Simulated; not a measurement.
# GaSb3: two normal modes frozen in

Aim: map the energy of GaSb₃ (Fm-3m, No. 225; 4 atoms in the cell) over two coordinates, and find its wells, ridges and stiffness.

Program: an electronic-structure code. Level of theory: DFT PBE+D3(BJ), scalar-relativistic, plane waves, PAW. These are calculated values, not measurements.

7 further runs of the same task are left out: 7 set aside as unsound or not needed. Runs told in other sessions of the task aren't counted.

## (1) The starting structure

It takes space group Fm-3m (No. 225, cubic). The conventional cell has a = 7.461 Å, b = 7.461 Å, c = 7.461 Å, α = 90.00°, β = 90.00°, γ = 90.00°. Ga (site symmetry m-3m) has 8 Sb at 3.23 Å in its first shell of neighbours. Around Sb (site symmetry -43m) lie 4 Ga at 3.23 Å and 4 Sb at 3.23 Å. Around Sb (site symmetry m-3m) lie 8 Sb at 3.23 Å.

Coordinates:

```
CELL_PARAMETERS angstrom
0.00000 3.73060 3.73060
3.73060 0.00000 3.73060
3.73060 3.73060 0.00000
ATOMIC_POSITIONS crystal
Ga 0.00000 0.00000 0.00000
Sb 0.25000 0.25000 0.25000
Sb 0.75000 0.75000 0.75000
Sb 0.50000 0.50000 0.50000
```

The structure comes from the Materials Project (structure only).

## (2) Quick check of gap, pressure and forces

Contents of input.yaml:

```yaml
crystal:
  lattice:
    - [0.0, 3.730595, 3.730595]
    - [3.730595, 0.0, 3.730595]
    - [3.730595, 3.730595, 0.0]
  atoms:
    - { symbol: Ga, position: [0.0, 0.0, 0.0] }
    - { symbol: Sb, position: [0.25, 0.25, 0.25] }
    - { symbol: Sb, position: [0.75, 0.75, 0.75] }
    - { symbol: Sb, position: [0.5, 0.5, 0.5] }
basis:
  ecutwfc: 420
kpoints:
  mp_grid: { grid: [4, 4, 4] }
hamiltonian:
  xc: pbe
  pseudopotentials: { kind: paw, paw: { folder: soft_1 } }
  dispersion: d3bj
scf:
  occupations: { method: gaussian, width: 0.1 }
output:
  forces: true
  stress: true
  eigenvalues: true
```

Launch:

```bash
dft run input.yaml --threads 2 --pin off --max-ram 4096MiB --backend cpu --events-out ev --progress --plain --runs-dir out
```

The log of the run, shortened:

```text
Warning: RAYON_NUM_THREADS=2 ignored (pool sized by the plan → 2); use --threads N
[...]
Pseudopotentials: kind: paw
Pseudopotential: Ga, paw, valence charge 13, recommended cutoff 420 eV (normal), <dir>
Pseudopotential: Sb, paw, valence charge 15, recommended cutoff 420 eV (normal), <dir>
Functional definition: PBE
[...]
Crystal: 4 atoms, lattice volume = 103.840 Å³
Basis set: ecut = 420 eV, 2085 PW (Γ), exchange–correlation on 72×72×72 points (8 copies of the dense FFT grid, shifted against one another)
Bands: 35, of which v1, the nominal top of the filled ones, is band 29 counted from 1 (28 counted from 0)
Symmetry: 48 space group operations
Space group: Fm-3m (ITA 225), of the structure as read, at distance tolerance 4.7e-5 Å
[...]
SCF converged after 8 iterations
Free energy (F): -23237.492584 eV
[...]
E sigma→0 (E₀):  -23237.475832 eV
Entropy (-TS):   -0.033504 eV (-8.376 meV/atom)
Fermi energy:    10.896688 eV
[...]
--- Forces (eV/Å), atoms counted from 1 ---
  atom   1  Ga    -0.00000000     0.00000000     0.00000000
  atom   2  Sb     0.00000000     0.00000000    -0.00000000
  atom   3  Sb     0.00000000     0.00000000     0.00000000
  atom   4  Sb     0.00000000    -0.00000000     0.00000000
[...]
--- Stress (GPa, compression-positive) ---
       -5.109631      -0.000000      -0.000000
       -0.000000      -5.109631      -0.000000
       -0.000000      -0.000000      -5.109631
  P = ⅓ Tr σ = -5.1096 GPa (-51.096 kbar)
--- Band table (eV; the first three rows and the last of 8) ---
[...]
```

Run time: 2.8 s. Hardware: 2 threads of Arm Neoverse N1, shared host; peak memory 0.34 GiB.

The probe gives pressure -5.1 GPa, largest force 0.00 eV/Å, gap on this mesh none (metal). The gap decides the next run's mesh: 10×10×10 points.

## (3) The relaxation

Edit input.yaml of step 2 so:

```diff
@@ -13,3 +13,3 @@
 kpoints:
-  mp_grid: { grid: [4, 4, 4] }
+  mp_grid: { grid: [10, 10, 10] }
 hamiltonian:
@@ -24 +24,6 @@
   eigenvalues: true
+relax:
+  adjacent_minimum: "off"
+  f_tol: 0.005
+  max_steps: 80
+  cell: { stress_tol: 0.05 }
```

Launch:

```bash
dft run input.yaml --threads 2 --pin off --max-ram 4096MiB --backend cpu --events-out ev --progress --plain --runs-dir out
```

The log of the run:

```text
Warning: RAYON_NUM_THREADS=2 ignored (pool sized by the plan → 2); use --threads N
Engine: dft, aarch64-unknown-linux-gnu
Pseudopotentials: kind: paw
Pseudopotential: Ga, paw, valence charge 13, recommended cutoff 420 eV (normal), <dir>
Pseudopotential: Sb, paw, valence charge 15, recommended cutoff 420 eV (normal), <dir>
Functional definition: PBE
  parameter kappa = 0.804
  parameter beta = 0.06672455060314922
  exchange = pbe_x(kappa = kappa, mu = beta*pi^2/3)
  correlation = pbe_c(beta = beta)
Crystal: 4 atoms, lattice volume = 103.840 Å³
Basis set: ecut = 420 eV, 2085 PW (Γ), exchange–correlation on 72×72×72 points (8 copies of the dense FFT grid, shifted against one another)
Bands: 35, of which v1, the nominal top of the filled ones, is band 29 counted from 1 (28 counted from 0)
Symmetry: 48 space group operations
Space group: Fm-3m (ITA 225), of the structure as read, at distance tolerance 4.7e-5 Å
k-points: 47 of 1000
Non-local potential: Ga, projectors of the file, l = 0: 2, l = 1: 2, l = 2: 3, l = 3: 1
Non-local potential: Sb, projectors of the file, l = 0: 2, l = 1: 2, l = 2: 2, l = 3: 1
PAW form: soft (Blöchl's): semilocal exchange-correlation on the pseudo side does not see the compensation charge
PAW one-centre angular grid: Ga, 590 points (default); XC on 64 Gauss nodes
PAW one-centre angular grid: Sb, 590 points (default); XC on 64 Gauss nodes
Initial density: superposition of atomic densities (chi_scale 0.1, normalization cell, long waves kept (reshape's long-wave potential 0.00 eV rms))
Initial wavefunctions: pseudopotential atomic-orbital guess
Functional: x = pbe(κ = 0.804, μ = 0.2195149727645171), c = pbe(β = 0.06672455060314922)
SCF iter   1: F=—  HF=-23237.937301 eV  |F-HF|=—  |Δ(HF+E_count)|=         —  Δρ=1.80e-2  dr2=5.72e-1  ethr=3.10e-3  ⟨swp⟩=8.5  Hψ=7131  notcnv=0
preconditioner: auto → Kerker (q_TF=auto, 2.476 Å⁻¹)  [metal: Δε(μ)=0.020 eV  Ē_g=11.365 eV  σ=0.100 eV  W_gap=0.11  n_scr=26 (ndim 8)  ℏωp=19.3 eV  f_vac=0.000  D(μ)=2.37/eV (n_scr^D=14)]
SCF iter   2: F=—  HF=-23237.823601 eV  |F-HF|=—  |Δ(HF+E_count)|=   1.14e-1  Δρ=1.00e-2  dr2=2.13e-1  ethr=9.86e-4  ⟨swp⟩=2.0  Hψ=2226  notcnv=0  defer=53
SCF iter   3: F=—  HF=-23237.766805 eV  |F-HF|=—  |Δ(HF+E_count)|=   5.68e-2  Δρ=4.20e-3  dr2=2.00e-2  ethr=3.67e-4  ⟨swp⟩=2.0  Hψ=2481  notcnv=0  defer=53
SCF iter   4: F=—  HF=-23237.749563 eV  |F-HF|=—  |Δ(HF+E_count)|=   1.72e-2  Δρ=9.62e-4  dr2=6.35e-4  ethr=3.46e-5  ⟨swp⟩=2.0  Hψ=2418  notcnv=0  defer=53
SCF iter   5: F=—  HF=-23237.749834 eV  |F-HF|=—  |Δ(HF+E_count)|=   2.71e-4  Δρ=2.33e-4  dr2=4.33e-5  ethr=1.09e-6  ⟨swp⟩=2.0  Hψ=2984  notcnv=0  defer=53
SCF iter   6: F=—  HF=-23237.749813 eV  |F-HF|=—  |Δ(HF+E_count)|=   2.14e-5  Δρ=6.42e-5  dr2=2.14e-6  ethr=7.47e-8  ⟨swp⟩=2.0  Hψ=2857  notcnv=0  defer=53
SCF iter   7: F=—  HF=-23237.749814 eV  |F-HF|=—  |Δ(HF+E_count)|=   1.23e-6  Δρ=2.37e-5  dr2=5.13e-7  ethr=3.69e-9  ⟨swp⟩=2.0  Hψ=2971  notcnv=0  defer=53
SCF iter   8: F=-23237.749814 eV  HF=-23237.749814 eV  |F-HF|=6.00e-9  |Δ(HF+E_count)|=   1.95e-8  Δρ=5.00e-6  dr2=2.56e-8  ethr=1.72e-10  ⟨swp⟩=7.8  Hψ=8174  notcnv=0
SCF 1 converged in 8 iterations: F = -23237.749814 eV  dr2 = 2.56e-8
relax step   1: F+E_penalty+E_count = -23237.74981397 eV  Δ(F+E_penalty+E_count) = +0.000e0 eV  max|allowed force component| = 6.072e-18 eV/Å  Δτ_max = 0.0000 Å  P = -3.474 GPa  Ω = 103.840 Å³  (8 SCF iters, dr2 threshold 1.00e-7 eV, accepted)
Crystal: 4 atoms, lattice volume = 95.119 Å³
Basis set: ecut = 420 eV, 1837 PW (Γ), exchange–correlation on 72×72×72 points (8 copies of the dense FFT grid, shifted against one another)
Initial density: handed on by an earlier stage of this run
Initial wavefunctions: those handed on with the density
iter 1 solved again at ethr=1.03e-5 eV; its pass at ethr=3.10e-3 eV (dr2=5.99e-3 eV) is discarded
SCF iter   1: F=—  HF=-23237.822234 eV  |F-HF|=—  |Δ(HF+E_count)|=         —  Δρ=1.95e-3  dr2=6.41e-3  ethr=1.03e-5  ⟨swp⟩=2.1  Hψ=9163  notcnv=0
preconditioner: auto → Kerker (q_TF=auto, 2.512 Å⁻¹)  [metal: Δε(μ)=0.045 eV  Ē_g=11.378 eV  σ=0.100 eV  W_gap=0.24  n_scr=26 (ndim 8)  ℏωp=20.1 eV  f_vac=0.000  D(μ)=1.86/eV (n_scr^D=14)]
SCF iter   2: F=—  HF=-23237.821634 eV  |F-HF|=—  |Δ(HF+E_count)|=   6.00e-4  Δρ=1.26e-3  dr2=2.84e-3  ethr=1.03e-5  ⟨swp⟩=1.1  Hψ=1656  notcnv=0
SCF iter   3: F=—  HF=-23237.821039 eV  |F-HF|=—  |Δ(HF+E_count)|=   5.95e-4  Δρ=2.05e-4  dr2=5.67e-5  ethr=4.90e-6  ⟨swp⟩=2.0  Hψ=1959  notcnv=0
SCF iter   4: F=—  HF=-23237.821009 eV  |F-HF|=—  |Δ(HF+E_count)|=   2.96e-5  Δρ=1.20e-4  dr2=7.98e-6  ethr=9.77e-8  ⟨swp⟩=2.3  Hψ=2334  notcnv=0
SCF iter   5: F=—  HF=-23237.821016 eV  |F-HF|=—  |Δ(HF+E_count)|=   6.38e-6  Δρ=2.88e-5  dr2=1.00e-6  ethr=1.38e-8  ⟨swp⟩=2.0  Hψ=2288  notcnv=0
SCF iter   6: F=-23237.821015 eV  HF=-23237.821015 eV  |F-HF|=1.48e-8  |Δ(HF+E_count)|=   3.18e-7  Δρ=6.74e-6  dr2=3.35e-8  ethr=6.90e-10  ⟨swp⟩=7.0  Hψ=7261  notcnv=0
SCF 2 converged in 6 iterations: F = -23237.821015 eV  dr2 = 3.35e-8
relax step   2: F+E_penalty+E_count = -23237.82101520 eV  Δ(F+E_penalty+E_count) = -7.120e-2 eV  max|allowed force component| = 9.657e-17 eV/Å  Δτ_max = 0.0000 Å  P = +1.327 GPa  Ω = 95.119 Å³  energy of the carried Pulay correction = +1.210e-3 eV  (6 SCF iters, dr2 threshold 4.00e-7 eV, accepted)
Crystal: 4 atoms, lattice volume = 97.379 Å³
Basis set: ecut = 420 eV, 1917 PW (Γ), exchange–correlation on 72×72×72 points (8 copies of the dense FFT grid, shifted against one another)
iter 1 solved again at ethr=7.42e-7 eV; its pass at ethr=3.10e-3 eV (dr2=4.31e-4 eV) is discarded
SCF iter   1: F=—  HF=-23237.828603 eV  |F-HF|=—  |Δ(HF+E_count)|=         —  Δρ=5.27e-4  dr2=4.79e-4  ethr=7.42e-7  ⟨swp⟩=3.3  Hψ=10187  notcnv=0
preconditioner: auto → Kerker (q_TF=auto, 2.503 Å⁻¹)  [metal: Δε(μ)=0.045 eV  Ē_g=11.234 eV  σ=0.100 eV  W_gap=0.25  n_scr=26 (ndim 8)  ℏωp=19.9 eV  f_vac=0.000  D(μ)=1.99/eV (n_scr^D=14)]
SCF iter   2: F=—  HF=-23237.828561 eV  |F-HF|=—  |Δ(HF+E_count)|=   4.28e-5  Δρ=3.35e-4  dr2=2.06e-4  ethr=7.42e-7  ⟨swp⟩=1.3  Hψ=1664  notcnv=0
SCF iter   3: F=—  HF=-23237.828522 eV  |F-HF|=—  |Δ(HF+E_count)|=   3.90e-5  Δρ=7.41e-5  dr2=6.78e-6  ethr=3.55e-7  ⟨swp⟩=2.0  Hψ=2315  notcnv=0
SCF iter   4: F=—  HF=-23237.828516 eV  |F-HF|=—  |Δ(HF+E_count)|=   5.30e-6  Δρ=3.05e-5  dr2=6.95e-7  ethr=1.17e-8  ⟨swp⟩=2.0  Hψ=2314  notcnv=0
SCF iter   5: F=-23237.828517 eV  HF=-23237.828517 eV  |F-HF|=3.85e-8  |Δ(HF+E_count)|=   6.20e-7  Δρ=6.96e-6  dr2=4.60e-8  ethr=6.90e-10  ⟨swp⟩=6.7  Hψ=6925  notcnv=0
SCF 3 converged in 5 iterations: F = -23237.828517 eV  dr2 = 4.60e-8
relax step   3: F+E_penalty+E_count = -23237.82851698 eV  Δ(F+E_penalty+E_count) = -7.502e-3 eV  max|allowed force component| = 1.058e-16 eV/Å  Δτ_max = 0.0000 Å  P = -0.179 GPa  Ω = 97.379 Å³  energy of the carried Pulay correction = +8.867e-4 eV  (5 SCF iters, dr2 threshold 4.00e-7 eV, accepted)
Crystal: 4 atoms, lattice volume = 97.105 Å³
iter 1 solved again at ethr=1.28e-8 eV; its pass at ethr=3.10e-3 eV (dr2=7.42e-6 eV) is discarded
SCF iter   1: F=—  HF=-23237.828719 eV  |F-HF|=—  |Δ(HF+E_count)|=         —  Δρ=6.53e-5  dr2=6.80e-6  ethr=1.28e-8  ⟨swp⟩=3.6  Hψ=9111  notcnv=0
preconditioner: auto → Kerker (q_TF=auto, 2.504 Å⁻¹)  [metal: Δε(μ)=0.047 eV  Ē_g=11.256 eV  σ=0.100 eV  W_gap=0.26  n_scr=26 (ndim 8)  ℏωp=19.9 eV  f_vac=0.000  D(μ)=1.97/eV (n_scr^D=14)]
SCF iter   2: F=—  HF=-23237.828717 eV  |F-HF|=—  |Δ(HF+E_count)|=   2.11e-6  Δρ=4.25e-5  dr2=3.05e-6  ethr=1.17e-8  ⟨swp⟩=1.1  Hψ=1653  notcnv=0
SCF iter   3: F=-23237.828717 eV  HF=-23237.828717 eV  |F-HF|=9.90e-10  |Δ(HF+E_count)|=   6.97e-7  Δρ=4.38e-6  dr2=2.61e-8  ethr=1.38e-10  ⟨swp⟩=4.9  Hψ=7536  notcnv=0
SCF 4 converged in 3 iterations: F = -23237.828717 eV  dr2 = 2.61e-8
relax step   4: F+E_penalty+E_count = -23237.82871659 eV  Δ(F+E_penalty+E_count) = -1.996e-4 eV  max|allowed force component| = 1.099e-16 eV/Å  Δτ_max = 0.0000 Å  P = -0.008 GPa  Ω = 97.105 Å³  energy of the carried Pulay correction = +9.256e-4 eV  (3 SCF iters, dr2 threshold 8.01e-8 eV, accepted)
Initial wavefunctions: pseudopotential atomic-orbital guess (no wavefunctions were taken with the density)
iter 1 solved again at ethr=1.87e-7 eV; its pass at ethr=3.10e-3 eV (dr2=1.08e-4 eV) is discarded
SCF iter   1: F=—  HF=-23237.827774 eV  |F-HF|=—  |Δ(HF+E_count)|=         —  Δρ=6.59e-5  dr2=1.20e-6  ethr=1.87e-7  ⟨swp⟩=3.0  Hψ=11485  notcnv=0
preconditioner: auto → Kerker (q_TF=auto, 2.504 Å⁻¹)  [metal: Δε(μ)=0.047 eV  Ē_g=11.255 eV  σ=0.100 eV  W_gap=0.26  n_scr=26 (ndim 8)  ℏωp=19.9 eV  f_vac=0.000  D(μ)=1.97/eV (n_scr^D=14)]
SCF iter   2: F=—  HF=-23237.827779 eV  |F-HF|=—  |Δ(HF+E_count)|=   4.84e-6  Δρ=5.86e-5  dr2=1.33e-6  ethr=2.07e-9  ⟨swp⟩=2.1  Hψ=3017  notcnv=0
SCF iter   3: F=—  HF=-23237.827779 eV  |F-HF|=—  |Δ(HF+E_count)|=   1.65e-7  Δρ=1.08e-5  dr2=5.21e-8  ethr=2.07e-9  ⟨swp⟩=2.0  Hψ=2223  notcnv=0
SCF iter   4: F=—  HF=-23237.827779 eV  |F-HF|=—  |Δ(HF+E_count)|=   1.74e-7  Δρ=3.39e-6  dr2=1.05e-8  ethr=8.98e-11  ⟨swp⟩=2.1  Hψ=2376  notcnv=0
SCF iter   5: F=—  HF=-23237.827779 eV  |F-HF|=—  |Δ(HF+E_count)|=   7.86e-9  Δρ=1.42e-6  dr2=1.39e-9  ethr=1.80e-11  ⟨swp⟩=2.0  Hψ=2314  notcnv=0
SCF iter   6: F=—  HF=-23237.827779 eV  |F-HF|=—  |Δ(HF+E_count)|=   1.81e-9  Δρ=2.63e-7  dr2=4.81e-11  ethr=2.39e-12  ⟨swp⟩=2.0  Hψ=2316  notcnv=0
SCF iter   7: F=-23237.827779 eV  HF=-23237.827779 eV  |F-HF|=3.64e-12  |Δ(HF+E_count)|=  7.28e-12  Δρ=6.27e-8  dr2=4.04e-12  ethr=1.00e-12  ⟨swp⟩=4.5  Hψ=5499  notcnv=0
SCF 5 converged in 7 iterations: F = -23237.827779 eV  dr2 = 4.04e-12
relax step   5: F+E_penalty+E_count = -23237.82777881 eV  Δ(F+E_penalty+E_count) = +9.378e-4 eV  max|allowed force component| = 9.425e-17 eV/Å  Δτ_max = 0.0000 Å  P = -0.009 GPa  Ω = 97.105 Å³  stress off target by 8.95e-3 GPa  SCF on the basis re-selected at this cell (its energy is not comparable with the rows above)  (7 SCF iters)
basis re-selected at this cell: Δ(F+E_penalty+E_count) = +9.378e-4 eV, ΔP = -0.001 GPa vs the last step (what re-selecting the basis moved, of the pressure what is left beyond the Pulay correction that the steps carried, after the strain that the cell walked since its last selection, with what the two solves' SCF thresholds leave and, on support functions, any second-order correction that the steps lacked; it is no measure of the basis error at this ecutwfc). This SCF's stress stands 8.95e-3 GPa from its target on what of the cell is left free (relax.cell.stress_tol is 5.00e-2 GPa) and its largest allowed force component is 9.43e-17 eV/Å (relax.f_tol is 5.00e-3 eV/Å): within both
SCF converged after 7 iterations
Free energy (F): -23237.827779 eV
Harris-Foulkes:  -23237.827779 eV  (|F-HF|=3.64e-12)
Internal energy: -23237.817910 eV  (E = F + TS)
E sigma→0 (E₀):  -23237.822844 eV
Entropy (-TS):   -0.009869 eV (-2.467 meV/atom)
Fermi energy:    11.892231 eV
--- Per-component energies (eV) ---
  E_band       = -429.193911
  E_kinetic    = 598.863410
  E_local      = -5449.982980  (includes V_loc(G=0)·N_el)
  E_nonlocal   = 1068.893832
  E_hartree    = 2570.552056
  E_xc         = -362.247113
  E_vxc        = -331.002416  (∫ρ·V_xc dr)
  E_paw        = -15610.776625  (= ΣΔE_a)
  E_vpaw       = -1457.070209  (= ΣTr[D̂ρ^β])
  E_aug_tail   = 0.000207  (compensation charges beyond the density's cutoff)
  E_ewald      = -6051.203097
  E_disp       = -1.917599  (pairwise vdW)
  E_smearing   = -0.009869  (= −TS)
  E_closure    = -0.000000  (closes the sum)
  Σ components = -23237.827779   (vs F -23237.827779, Δ=0.00e0)
--- Forces (eV/Å), atoms counted from 1 ---
  atom   1  Ga    -0.00000000     0.00000000    -0.00000000
  atom   2  Sb     0.00000000     0.00000000     0.00000000
  atom   3  Sb    -0.00000000    -0.00000000    -0.00000000
  atom   4  Sb     0.00000000    -0.00000000    -0.00000000
  max |Σ_I F_I| component: 2.31e-18 eV/Å
--- Stress (GPa, compression-positive) ---
       -0.008952      -0.000000      -0.000000
       -0.000000      -0.008952      -0.000000
       -0.000000      -0.000000      -0.008952
  P = ⅓ Tr σ = -0.0090 GPa (-0.090 kbar)
--- Band table (eV; the first three rows and the last of 47) ---
  k-point 0: bands = ["-17.4415", "-17.4415", "-17.4415", "-17.4297", "-17.4297", "-17.3163", "-17.3163", "-17.3163", "-17.3130", "-17.3130", "-17.2797", "-17.2797", "-17.2786", "-17.2786", "-17.2786", "-2.9045", "-2.9045", "-2.9045", "-2.8887", "-2.8887", "-1.0266", "4.3465", "5.4903", "9.0783", "9.1500", "9.1500", "9.1500", "9.3512", "9.3512", "9.3512", "11.1134", "11.1134", "11.1134", "15.3170", "15.3170"]
  k-point 1: bands = ["-17.4422", "-17.4422", "-17.4413", "-17.4289", "-17.4289", "-17.3160", "-17.3160", "-17.3143", "-17.3121", "-17.3121", "-17.2816", "-17.2816", "-17.2808", "-17.2777", "-17.2777", "-2.9052", "-2.9042", "-2.9042", "-2.8888", "-2.8888", "-0.9443", "4.2104", "5.2841", "8.4806", "8.7298", "8.7855", "8.7855", "9.7117", "9.7117", "10.4771", "11.0846", "11.0846", "11.8455", "15.6690", "15.6690"]
  k-point 2: bands = ["-17.4443", "-17.4443", "-17.4404", "-17.4267", "-17.4267", "-17.3146", "-17.3146", "-17.3102", "-17.3102", "-17.3092", "-17.2869", "-17.2853", "-17.2853", "-17.2773", "-17.2773", "-2.9070", "-2.9035", "-2.9035", "-2.8890", "-2.8890", "-0.6988", "3.7419", "4.8511", "7.7947", "8.4492", "8.4492", "8.8299", "9.7808", "9.7808", "11.3900", "11.3900", "11.9657", "13.2948", "16.5824", "16.5824"]
  k-point 46: bands = ["-17.4526", "-17.4455", "-17.4379", "-17.4209", "-17.4174", "-17.3180", "-17.3128", "-17.3117", "-17.3079", "-17.3017", "-17.2929", "-17.2922", "-17.2872", "-17.2824", "-17.2703", "-2.9106", "-2.9050", "-2.8982", "-2.8940", "-2.8889", "1.8647", "1.8795", "2.3558", "4.6241", "8.0770", "8.6176", "9.6121", "10.2005", "13.3602", "13.7106", "14.1700", "14.3006", "15.3771", "15.9014", "16.2536"]
--- Relaxed structure (4 steps of the walk, 4 accepted, 1 SCFs on fresh bases) ---
  F+E_penalty+E_count = -23237.82777881 eV   max|allowed force component| = 9.425e-17 eV/Å   (the final SCF, on the basis selected at the relaxed cell)
  cell:  # Å, volume = 97.1047 Å³
    - [1.0700283572760949e-33, 3.6481278279730565, 3.6481278279730565]
    - [3.6481278279730565, 1.070027896540053e-33, 3.6481278279730565]
    - [3.6481278279730565, 3.6481278279730565, 5.095372032895591e-34]
  atoms:
    - { symbol: Ga, position: [1.4173423602880393e-34, -1.4899404038787948e-34, -6.987561695610227e-35] }
    - { symbol: Sb, position: [0.25, 0.25, 0.25] }
    - { symbol: Sb, position: [0.7499999999999999, 0.7499999999999999, 0.7499999999999999] }
    - { symbol: Sb, position: [0.5, 0.5, 0.5] }
```

It took 46 s on 2 threads of Arm Neoverse N1, shared host; peak memory 0.46 GiB.

The steps of the relaxation:

| step | E - E(step 1) (eV/cell) | largest force component (eV/Å) | pressure (GPa) | volume (Å³) |
| --- | --- | --- | --- | --- |
| 1 | 0.0000 | 0.0000 | -3.47 | 103.84 |
| 2 | -0.0712 | 0.0000 | 1.33 | 95.12 |
| 3 | -0.0787 | 0.0000 | -0.18 | 97.38 |
| 4 | -0.0789 | 0.0000 | -0.01 | 97.10 |
| 5 | -0.0780 | 0.0000 | -0.01 | 97.10 |

Step 1 is the start. Step 5 repeats the geometry before it on a plane-wave basis chosen anew for that cell, so its energy need not be comparable with the rows above.

Lengths and angles in the start's conventional setting:

|  | before | after | change |
| --- | --- | --- | --- |
| a (Å) | 7.461 | 7.296 | -2.2 % |
| b (Å) | 7.461 | 7.296 | -2.2 % |
| c (Å) | 7.461 | 7.296 | -2.2 % |
| volume (Å³/atom) | 25.96 | 24.28 | -6.5 % |
| shortest distance (Å) | 3.231 | 3.159 | -2.2 % |
| space group (0.01 Å) | Fm-3m | Fm-3m | same |

The run keeps the 48 symmetry operations of the start, so it could not have lowered the symmetry.

(Part 1 of 3 ends here.)
